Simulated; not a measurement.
# InH₃+ (doublet): wave-function methods side by side at scale of all distances = 1.743, def2-SVP

Aim: climb from Hartree-Fock through coupled cluster and multireference methods for InH₃+ (doublet) at one geometry and basis, and see what each rung misses.

Method: def2-SVP, core rule «outside noble gas», up to 9 orbitals frozen; program: unnamed code, Gaussian basis.

To be run: UHF; CCSD(T) on ROHF; CCSD(T) on UHF; BCCD(T) on ROHF; CISD; CCSDT(Q) on ROHF; CCSDT(Q) on UHF; CASSCF and MRCISD+Q, 3 electrons in 3 orbitals; CASSCF and NEVPT2, 3 electrons in 3 orbitals; CASSCF and MRCISD+Q, 5 electrons in 7 orbitals; CASSCF and NEVPT4(SD), 5 electrons in 7 orbitals; CASSCF and NEVPT2, 5 electrons in 7 orbitals; Full CI.

27 further runs of the same task are left out: 9 for a known fault of the program, 14 that didn't finish, 4 set aside as unsound or not needed.

### Step 1. The geometry

The geometry derives from a PBE0/def2-TZVP stationary point (not a proven minimum). All distances are scaled together. No spin-orbit coupling is included. Elements past krypton take def2 core potentials.

4 atoms, charge 1, spin multiplicity 2.

Atoms are counted from 1 here; the program's logs count them from 0.

No contacts short enough for the rule that draws bonds.

Geometry (Å):

```xyz
4

In    0.0000   -0.0328    0.0010
H     0.0000    4.0665   -0.1193
H     0.0000   -0.2515   -2.8990
H     0.0000   -0.0842    2.9085
```

In the tables R marks a restricted open-shell determinant and U an unrestricted one; 'pair' is the active space of 3 electrons in 3 orbitals; 'valence' is the active space of 5 electrons in 7 orbitals; energies count from the table's Hartree-Fock row.

### Step 2. UHF

File in.yaml:

```yaml
crystal:
  periodic: [false, false, false]
  atoms:
    - {symbol: In, position_ang: [0.000000, -0.032751, 0.000964]}
    - {symbol: H, position_ang: [0.000000, 4.066505, -0.119282]}
    - {symbol: H, position_ang: [0.000000, -0.251497, -2.899008]}
    - {symbol: H, position_ang: [0.000000, -0.084249, 2.908500]}
basis:
  gaussian: {orbitals: def2-SVP}
total_charge: 1
magnetization: {spin_polarized: true, initial_magnetization: 1}
hamiltonian: {xc: hf}
output: {orbitals: {seedname: orbitals}}
```

Launch:

```console
dft run in.yaml --threads 1 --pin off --events-out ev --progress --plain --max-ram 2393MiB
```

The log of the run:

```text
Functional definition: HF
  name "HF"
  cite "Fock, Z. Phys. 61, 126 (1930) doi:10.1007/BF01340294"
  parent pbe
  exchange = exact_x
  correlation = 0
492 factors; integrals over basis functions are off by at most 3.5e-4 eV
mean field evaluation 1: about -5175.8104 eV, gradient 7.1e0 eV
mean field evaluation 2: about -5175.8182 eV, gradient 7.1e0 eV
mean field evaluation 4: about -5177.6581 eV, gradient 5.3e0 eV
mean field evaluation 8: about -5180.1326 eV, gradient 1.0e0 eV
mean field evaluation 16: about -5180.6487 eV, gradient 8.6e-2 eV
mean field evaluation 32: about -5184.1028 eV, gradient 5.7e-1 eV
mean field evaluation 64: about -5184.0677 eV, gradient 1.8e-1 eV
mean field evaluation 96: about -5180.2858 eV, gradient 8.3e-1 eV
mean field evaluation 128: about -5180.1262 eV, gradient 1.0e0 eV
mean field evaluation 160: about -5180.0122 eV, gradient 9.1e-6 eV
mean field -5184.11637111 eV, -190.5127627180 hartree, gradient 5.6e-6 eV, S^2 1.763949; 5 other end points of the search recorded, 0 dependent functions left out
reference -5184.11637111 eV, -190.5127627180 hartree; 12, 11 occupied and 29, 30 virtual orbitals, 492 factors
Total energy: -5184.11637111 eV, -190.5127627180 hartree
```

It took 4.6 s on 1 thread of Intel Xeon at 2.50GHz, shared host.

From the report: ⟨S²⟩ of the determinant 1.764 (pure doublet: 0.75). The determinant is far from a pure spin state, so its energy mixes those of several spin states (harmless only where they are near-degenerate, as at dissociation).

### Step 3. CCSD(T) on ROHF

in.yaml: that of step 2 with these lines changed.

```diff
@@ -10,4 +10,3 @@
 total_charge: 1
-magnetization: {spin_polarized: true, initial_magnetization: 1}
-hamiltonian: {xc: hf}
-output: {orbitals: {seedname: orbitals}}
+magnetization: {spin_polarized: false, initial_magnetization: 1}
+correlation: {method: ccsd_t, electrons: outside_noble_gas}
```

Launched as before.

The log of the run, cut to the lines that bear on the results:

```text
Functional definition: HF
  name "HF"
  cite "Fock, Z. Phys. 61, 126 (1930) doi:10.1007/BF01340294"
  parent pbe
[...]
492 factors; integrals over basis functions are off by at most 3.5e-4 eV
[...]
mean field -5180.01221299 eV, -190.3619376890 hartree, gradient 1.7e-6 eV, S^2 0.750000; 3 other end points of the search recorded, 0 dependent functions left out
[...]
determinant -5180.01221299 eV, -190.3619376890 hartree, with singles and doubles -5183.95020308 eV, -190.5066561554 hartree
determinant -5176.84105125 eV, -190.2453996445 hartree, with singles and doubles -5183.53085081 eV, -190.4912452440 hartree
determinant -5180.01221299 eV, -190.3619376890 hartree, with singles and doubles -5184.95573919 eV, -190.5436089261 hartree
determinant -5176.84105125 eV, -190.2453996445 hartree, with singles and doubles -5185.00716683 eV, -190.5454988568 hartree
[...]
determinant -5178.08340979 eV, -190.2910554788 hartree, with singles and doubles -5183.93255799 eV, -190.5060077103 hartree
determinant -5178.08340979 eV, -190.2910554788 hartree, with singles and doubles -5184.97853242 eV, -190.5444465619 hartree
unrestricted determinant -5184.11637111 eV, -190.5127627180 hartree, S^2 1.7639
9 core orbitals not correlated: weight in the atoms' cores, before any rotation towards them, 1.000 or more for the frozen orbitals, at most 0.000 for the correlated occupied ones
reference -5176.84105125 eV, -190.2453996447 hartree; 3, 2 occupied and 29, 30 virtual orbitals, 492 factors
second order -11.14883047 eV of doubles, -0.00003707 eV of singles
cycle   1  -3.48819031 eV  change    -1.4e0 eV  update   1.9e-1
[...]
cycle  21  -8.16611221 eV  change    4.7e-8 eV  update   5.8e-7
perturbative correction -0.09678059 eV, -0.0035566210 hartree
WARN: these amplitudes may be one of several solutions (largest doubles amplitude 1.14, level shift 14.06 eV)
Total energy: -5185.10394405 eV, -190.5490553541 hartree
```

Run time: 16 s. Hardware: 1 thread of Intel Xeon at 2.50GHz, shared host.

From the report: correlation -8.2629 eV; T1 0.055; largest double amplitude 1.14. The report flags that the cluster equations may have other roots.

### Step 4. CCSD(T) on UHF

in.yaml: that of step 3 with these lines changed.

```diff
@@ -10,3 +10,3 @@
 total_charge: 1
-magnetization: {spin_polarized: false, initial_magnetization: 1}
+magnetization: {spin_polarized: true, initial_magnetization: 1}
 correlation: {method: ccsd_t, electrons: outside_noble_gas}
```

Same command.

The log of the run, cut to the lines that bear on the results:

```text
Functional definition: HF
  name "HF"
  cite "Fock, Z. Phys. 61, 126 (1930) doi:10.1007/BF01340294"
  parent pbe
[...]
492 factors; integrals over basis functions are off by at most 3.5e-4 eV
[...]
mean field -5184.11637111 eV, -190.5127627180 hartree, gradient 1.4e-6 eV, S^2 1.763949; 10 other end points of the search recorded, 0 dependent functions left out
determinant -5184.11637111 eV, -190.5127627180 hartree, with singles and doubles -5184.99929401 eV, -190.5452095361 hartree
determinant -5184.07097860 eV, -190.5110945740 hartree, with singles and doubles -5184.96372922 eV, -190.5439025540 hartree
determinant -5180.64887640 eV, -190.3853346377 hartree, with singles and doubles -5180.77702623 eV, -190.3900440572 hartree
determinant -5184.11637111 eV, -190.5127627180 hartree, with singles and doubles -5185.00658760 eV, -190.5454775708 hartree
determinant -5184.07097860 eV, -190.5110945740 hartree, with singles and doubles -5184.96551246 eV, -190.5439680870 hartree
determinant -5180.01223555 eV, -190.3619385181 hartree, with singles and doubles -5184.03283329 eV, -190.5096927599 hartree
9 core orbitals not correlated: weight in the atoms' cores, before any rotation towards them, 1.000 or more for the frozen orbitals, at most 0.000 for the correlated occupied ones
reference -5184.11637111 eV, -190.5127627180 hartree; 3, 2 occupied and 29, 30 virtual orbitals, 492 factors
second order -0.58303670 eV of doubles, -0.00000000 eV of singles
cycle   1  -0.89021600 eV  change    4.9e-7 eV  update   2.4e-6
perturbative correction -0.00451864 eV, -0.0001660569 hartree
Total energy: -5185.01110575 eV, -190.5456436095 hartree
```

It took 20 s on 1 thread of Intel Xeon at 2.50GHz, shared host.

From the report: ⟨S²⟩ of the determinant 1.764 (pure doublet: 0.75); correlation -0.8947 eV; T1 0.014; largest double amplitude 0.09. The determinant is far from a pure spin state, so its energy mixes those of several spin states (harmless only where they are near-degenerate, as at dissociation).

### Step 5. BCCD(T) on ROHF

in.yaml: that of step 4 with these lines changed.

```diff
@@ -10,3 +10,3 @@
 total_charge: 1
-magnetization: {spin_polarized: true, initial_magnetization: 1}
-correlation: {method: ccsd_t, electrons: outside_noble_gas}
+magnetization: {spin_polarized: false, initial_magnetization: 1}
+correlation: {method: bccd_t, electrons: outside_noble_gas}
```

Same command.

The log of the run, cut to the lines that bear on the results:

```text
Functional definition: HF
  name "HF"
  cite "Fock, Z. Phys. 61, 126 (1930) doi:10.1007/BF01340294"
  parent pbe
[...]
492 factors; integrals over basis functions are off by at most 3.5e-4 eV
[...]
mean field -5180.01221299 eV, -190.3619376890 hartree, gradient 1.7e-6 eV, S^2 0.750000; 3 other end points of the search recorded, 0 dependent functions left out
[...]
determinant -5180.01221299 eV, -190.3619376890 hartree, with singles and doubles -5183.95020308 eV, -190.5066561554 hartree
determinant -5176.84105125 eV, -190.2453996445 hartree, with singles and doubles -5183.53085081 eV, -190.4912452440 hartree
determinant -5180.01221299 eV, -190.3619376890 hartree, with singles and doubles -5184.95573919 eV, -190.5436089261 hartree
determinant -5176.84105125 eV, -190.2453996445 hartree, with singles and doubles -5185.00716683 eV, -190.5454988568 hartree
[...]
determinant -5178.08340979 eV, -190.2910554788 hartree, with singles and doubles -5183.93255799 eV, -190.5060077103 hartree
determinant -5178.08340979 eV, -190.2910554788 hartree, with singles and doubles -5184.97853242 eV, -190.5444465619 hartree
unrestricted determinant -5184.11637111 eV, -190.5127627180 hartree, S^2 1.7639
9 core orbitals not correlated: weight in the atoms' cores, before any rotation towards them, 1.000 or more for the frozen orbitals, at most 0.000 for the correlated occupied ones
reference -5176.84105125 eV, -190.2453996447 hartree; 3, 2 occupied and 29, 30 virtual orbitals, 492 factors
second order -11.14883047 eV of doubles, -0.00003707 eV of singles
cycle   1  -8.27985369 eV  change   -1.1e-1 eV  update   1.6e-2
[...]
cycle  14  -8.16506812 eV  change   -5.1e-8 eV  update   5.1e-7
perturbative correction -0.09191477 eV, -0.0033778056 hartree
WARN: these amplitudes may be one of several solutions (largest doubles amplitude 1.12, level shift 14.06 eV)
Total energy: -5185.09803415 eV, -190.5488381694 hartree
```

Wall time 22 s (1 thread of Intel Xeon at 2.50GHz, shared host).

From the report: correlation -8.2570 eV; largest double amplitude 1.12. The report flags that the cluster equations may have other roots.

### Step 6. CISD

in.yaml: that of step 5 with these lines changed.

```diff
@@ -11,2 +11,2 @@
 magnetization: {spin_polarized: false, initial_magnetization: 1}
-correlation: {method: bccd_t, electrons: outside_noble_gas}
+correlation: {active_space: {ras: {orbitals: [2, 1, 29], electrons: 5, max_holes: 2, max_particles: 2}, fixed_orbitals: true}}
```

Launched as before.

The log of the run:

```text
Functional definition: HF
  name "HF"
  cite "Fock, Z. Phys. 61, 126 (1930) doi:10.1007/BF01340294"
  parent pbe
  exchange = exact_x
  correlation = 0
492 factors; integrals over basis functions are off by at most 3.5e-4 eV
mean field evaluation 1: about -5175.6426 eV, gradient 7.7e0 eV
mean field evaluation 2: about -5175.6505 eV, gradient 7.7e0 eV
mean field evaluation 4: about -5179.3208 eV, gradient 4.7e0 eV
mean field evaluation 8: about -5179.9763 eV, gradient 1.3e0 eV
mean field evaluation 16: about -5180.0122 eV, gradient 5.2e-5 eV
mean field evaluation 32: about -5176.7941 eV, gradient 1.9e0 eV
mean field -5180.01221299 eV, -190.3619376890 hartree, gradient 1.7e-6 eV, S^2 0.750000; 2 other end points of the search recorded, 0 dependent functions left out
reference -5180.01221299 eV, -190.3619376890 hartree; 12, 11 occupied and 29, 30 virtual orbitals, 492 factors
state -5184.54227818 eV, -190.5284145143 hartree
Total energy: -5184.54227818 eV, -190.5284145143 hartree
```

Run time: 4 s. Hardware: 1 thread of Intel Xeon at 2.50GHz, shared host.

From the report: 5,694 determinants.

### Step 7. CCSDT(Q) on ROHF

in.yaml: that of step 6 with these lines changed.

```diff
@@ -11,2 +11,2 @@
 magnetization: {spin_polarized: false, initial_magnetization: 1}
-correlation: {active_space: {ras: {orbitals: [2, 1, 29], electrons: 5, max_holes: 2, max_particles: 2}, fixed_orbitals: true}}
+correlation: {method: ccsdt_q, electrons: outside_noble_gas}
```

Launched as before.

The log of the run, cut to the lines that bear on the results:

```text
Functional definition: HF
  name "HF"
  cite "Fock, Z. Phys. 61, 126 (1930) doi:10.1007/BF01340294"
  parent pbe
[...]
828 factors; integrals over basis functions are off by at most 1.7e-7 eV
[...]
mean field -5180.01222452 eV, -190.3619381127 hartree, gradient 1.6e-6 eV, S^2 0.750000; 3 other end points of the search recorded, 0 dependent functions left out
[...]
determinant -5180.01222452 eV, -190.3619381127 hartree, with singles and doubles -5183.95021116 eV, -190.5066564526 hartree
determinant -5176.84105828 eV, -190.2453999028 hartree, with singles and doubles -5183.53086011 eV, -190.4912455856 hartree
determinant -5180.01222452 eV, -190.3619381127 hartree, with singles and doubles -5184.95574909 eV, -190.5436092899 hartree
determinant -5176.84105828 eV, -190.2453999028 hartree, with singles and doubles -5185.00718826 eV, -190.5454996445 hartree
[...]
determinant -5178.08342123 eV, -190.2910558992 hartree, with singles and doubles -5183.93256653 eV, -190.5060080243 hartree
determinant -5178.08342123 eV, -190.2910558992 hartree, with singles and doubles -5184.97848945 eV, -190.5444449827 hartree
unrestricted determinant -5184.11638034 eV, -190.5127630572 hartree, S^2 1.7639
9 core orbitals not correlated: weight in the atoms' cores, before any rotation towards them, 1.000 or more for the frozen orbitals, at most 0.000 for the correlated occupied ones
reference -5176.84105828 eV, -190.2453999029 hartree; 3, 2 occupied and 29, 30 virtual orbitals, 828 factors
second order -11.14885113 eV of doubles, -0.00003706 eV of singles
cycle   1  -3.48819180 eV  change    -1.4e0 eV  update   1.9e-1
[...]
cycle  29  -8.20921251 eV  change   -1.5e-8 eV  update   1.6e-7
perturbative correction 0.02348100 eV, 0.0008629108 hartree
WARN: these amplitudes may be one of several solutions (largest doubles amplitude 1.16, level shift 14.06 eV)
Total energy: -5185.02678980 eV, -190.5462199876 hartree
```

Wall time 49 s (1 thread of Intel Xeon at 2.50GHz, shared host).

From the report: correlation -8.1857 eV; T1 0.056; largest double amplitude 1.16. The report flags that the cluster equations may have other roots.

### Step 8. CCSDT(Q) on UHF

in.yaml: that of step 7 with these lines changed.

```diff
@@ -10,3 +10,3 @@
 total_charge: 1
-magnetization: {spin_polarized: false, initial_magnetization: 1}
+magnetization: {spin_polarized: true, initial_magnetization: 1}
 correlation: {method: ccsdt_q, electrons: outside_noble_gas}
```

Same command.

The log of the run, cut to the lines that bear on the results:

```text
Functional definition: HF
  name "HF"
  cite "Fock, Z. Phys. 61, 126 (1930) doi:10.1007/BF01340294"
  parent pbe
[...]
828 factors; integrals over basis functions are off by at most 1.7e-7 eV
[...]
mean field -5184.11638034 eV, -190.5127630572 hartree, gradient 1.4e-6 eV, S^2 1.763948; 10 other end points of the search recorded, 0 dependent functions left out
determinant -5184.11638034 eV, -190.5127630572 hartree, with singles and doubles -5184.99930376 eV, -190.5452098943 hartree
determinant -5184.07098827 eV, -190.5110949294 hartree, with singles and doubles -5184.96373911 eV, -190.5439029175 hartree
determinant -5180.64888145 eV, -190.3853348232 hartree, with singles and doubles -5180.77703305 eV, -190.3900443078 hartree
determinant -5184.11638034 eV, -190.5127630572 hartree, with singles and doubles -5185.00659695 eV, -190.5454779142 hartree
determinant -5184.07098827 eV, -190.5110949294 hartree, with singles and doubles -5184.96552107 eV, -190.5439684035 hartree
determinant -5180.01224711 eV, -190.3619389428 hartree, with singles and doubles -5184.03284469 eV, -190.5096931787 hartree
9 core orbitals not correlated: weight in the atoms' cores, before any rotation towards them, 1.000 or more for the frozen orbitals, at most 0.000 for the correlated occupied ones
reference -5184.11638034 eV, -190.5127630572 hartree; 3, 2 occupied and 29, 30 virtual orbitals, 828 factors
second order -0.58303860 eV of doubles, -0.00000000 eV of singles
cycle   1  -0.76452001 eV  change   -1.8e-1 eV  update   5.0e-2
[...]
cycle  53  -0.91606666 eV  change    1.8e-7 eV  update   1.1e-7
perturbative correction -0.00359534 eV, -0.0001321262 hartree
Total energy: -5185.03604234 eV, -190.5465600124 hartree
```

Run time: 44 s. Hardware: 1 thread of Intel Xeon at 2.50GHz, shared host.

From the report: ⟨S²⟩ of the determinant 1.764 (pure doublet: 0.75); correlation -0.9197 eV; T1 0.031; largest double amplitude 0.27. The determinant is far from a pure spin state, so its energy mixes those of several spin states (harmless only where they are near-degenerate, as at dissociation).

### Step 9. CASSCF and MRCISD+Q, 3 electrons in 3 orbitals

in.yaml: that of step 8 with these lines changed.

```diff
@@ -10,3 +10,3 @@
 total_charge: 1
-magnetization: {spin_polarized: true, initial_magnetization: 1}
-correlation: {method: ccsdt_q, electrons: outside_noble_gas}
+magnetization: {spin_polarized: false, initial_magnetization: 1}
+correlation: {method: fic_mrcisd_q, electrons: outside_noble_gas, active_space: {window: {electrons: 3, orbitals: 3}}}
```

The command is unchanged.

The log of the run, cut to the lines that bear on the results:

```text
Functional definition: HF
  name "HF"
  cite "Fock, Z. Phys. 61, 126 (1930) doi:10.1007/BF01340294"
  parent pbe
[...]
492 factors; integrals over basis functions are off by at most 3.5e-4 eV
[...]
mean field -5180.01221299 eV, -190.3619376890 hartree, gradient 1.7e-6 eV, S^2 0.750000; 2 other end points of the search recorded, 0 dependent functions left out
reference -5180.01221299 eV, -190.3619376890 hartree; 12, 11 occupied and 29, 30 virtual orbitals, 492 factors
state -5184.10601845 eV, -190.5123822647 hartree
contracted CI cycle   1: correlation 0.00000000 eV, 0.0000000000 hartree, residual 4.57e0 eV
contracted CI cycle   2: correlation -0.86720444 eV, -0.0318691755 hartree, residual 1.30e0 eV
contracted CI cycle   3: correlation -0.91593487 eV, -0.0336599858 hartree, residual 5.46e-1 eV
contracted CI cycle   4: correlation -0.92462295 eV, -0.0339792666 hartree, residual 1.63e-1 eV
contracted CI cycle   5: correlation -0.92579344 eV, -0.0340222816 hartree, residual 1.15e-1 eV
contracted CI cycle   6: correlation -0.92603138 eV, -0.0340310254 hartree, residual 3.42e-2 eV
contracted CI cycle   7: correlation -0.92606235 eV, -0.0340321635 hartree, residual 1.51e-2 eV
contracted CI cycle   8: correlation -0.92606627 eV, -0.0340323076 hartree, residual 4.44e-3 eV
contracted CI cycle   9: correlation -0.92606651 eV, -0.0340323166 hartree, residual 9.33e-4 eV
state -5184.10601845 eV, -190.5123822647 hartree; corrected -5185.08302793 eV, -190.5482867008 hartree
Total energy: -5185.08302793 eV, -190.5482867008 hartree
```

It took 4.2 s on 1 thread of Intel Xeon at 2.50GHz, shared host.

From the report: 9 determinants; active occupations 1.13, 1.00, 0.87.

### Step 10. CASSCF and NEVPT2, 3 electrons in 3 orbitals

in.yaml: that of step 9 with these lines changed.

```diff
@@ -11,2 +11,2 @@
 magnetization: {spin_polarized: false, initial_magnetization: 1}
-correlation: {method: fic_mrcisd_q, electrons: outside_noble_gas, active_space: {window: {electrons: 3, orbitals: 3}}}
+correlation: {method: sc_nevpt2, electrons: outside_noble_gas, active_space: {window: {electrons: 3, orbitals: 3}}}
```

Same command.

The log of the run:

```text
Functional definition: HF
  name "HF"
  cite "Fock, Z. Phys. 61, 126 (1930) doi:10.1007/BF01340294"
  parent pbe
  exchange = exact_x
  correlation = 0
492 factors; integrals over basis functions are off by at most 3.5e-4 eV
mean field evaluation 1: about -5175.6426 eV, gradient 7.7e0 eV
mean field evaluation 2: about -5175.6505 eV, gradient 7.7e0 eV
mean field evaluation 4: about -5179.3208 eV, gradient 4.7e0 eV
mean field evaluation 8: about -5179.9763 eV, gradient 1.3e0 eV
mean field evaluation 16: about -5180.0122 eV, gradient 5.2e-5 eV
mean field evaluation 32: about -5176.7941 eV, gradient 1.9e0 eV
mean field -5180.01221299 eV, -190.3619376890 hartree, gradient 1.7e-6 eV, S^2 0.750000; 2 other end points of the search recorded, 0 dependent functions left out
reference -5180.01221299 eV, -190.3619376890 hartree; 12, 11 occupied and 29, 30 virtual orbitals, 492 factors
state -5184.10601845 eV, -190.5123822647 hartree
state -5184.10601845 eV, -190.5123822647 hartree; corrected -5184.71158495 eV, -190.5346364231 hartree
Total energy: -5184.71158495 eV, -190.5346364231 hartree
```

Wall time 3.2 s (1 thread of Intel Xeon at 2.50GHz, shared host).

From the report: 9 determinants; active occupations 1.13, 1.00, 0.87.

[end of part 1 of 2]
